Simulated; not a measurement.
Crystal: NaPdO3.

```
Pd Na O
1.0
     3.99115    0.00000    0.00000
     0.00000    3.99115    0.00000
     0.00000    0.00000    3.99115
Pd Na O
1 1 3
Direct
  0.50000 0.50000 0.50000
  0.00000 0.00000 0.00000
  0.00000 0.50000 0.50000
  0.50000 0.00000 0.50000
  0.50000 0.50000 0.00000
```

The cell comes from a database or a generator and needn't be the stable form of this composition.

* Program: an electronic-structure code
* Task: relaxation of cell and atoms
* Functional: r2SCAN
* Potentials or basis: built-in PAW
* Cutoff: 500 eV (not typed: the program's choice for these potentials)
* k mesh: 7 × 7 × 7
* Occupations: fermi-dirac, width 0.05 eV
* Spin: no spin polarisation

At the start: volume 12.72 Å³/atom.

Question: Where does the relaxation end?

Answer: It ends after 5 steps and the volume is 11.82 Å³/atom (-7.1 %); space group Pm-3m (No. 221, to 0.05 Å).

The path:
| step | energy change (eV) | largest force (eV/Å) | volume (Å³) |
| --- | --- | --- | --- |
| 1 | 0.0000 | 0.0000 | 63.58 |
| 2 | -0.1162 | 0.0000 | 60.45 |
| 3 | -0.1301 | 0.0000 | 58.81 |
| 4 | -0.1305 | 0.0000 | 59.08 |
| 5 | -0.1269 | 0.0000 | 59.08 |

Final structure:
```cif
data_structure
_symmetry_space_group_name_H-M 'P 1'
_symmetry_Int_Tables_number 1
_cell_length_a 3.8947
_cell_length_b 3.8947
_cell_length_c 3.8947
_cell_angle_alpha 90.000
_cell_angle_beta 90.000
_cell_angle_gamma 90.000
_cell_volume 59.08
loop_
_atom_site_label
_atom_site_type_symbol
_atom_site_fract_x
_atom_site_fract_y
_atom_site_fract_z
_atom_site_occupancy
Pd1 Pd 0.50000 0.50000 0.50000 1
Na1 Na 0.00000 0.00000 0.00000 1
O1 O 0.00000 0.50000 0.50000 1
O2 O 0.50000 0.00000 0.50000 1
O3 O 0.50000 0.50000 0.00000 1
```

Caveat: the plane-wave basis is chosen anew once the cell has moved, so the energies of steps on either side of that aren't comparable; an odd number of electrons without spin polarisation forces a metal; a magnetic or distorted state may lie lower; the PAW data sets come from PBE, with cores solved anew for the run's functional, which leaves a small shift of forces and pressure.

Run time: the r2SCAN cell relaxation behind this (5 atoms in its input) took 15 s of wall time on 2 threads of Arm Neoverse V2, with a peak memory of 0.47 GiB. Command: `dft run input.yaml --threads 2 --pin off --max-ram 5632MiB --backend cpu --events-out ev --progress --plain --runs-dir out`. The host was shared, so the time is rough. The program was a development build.
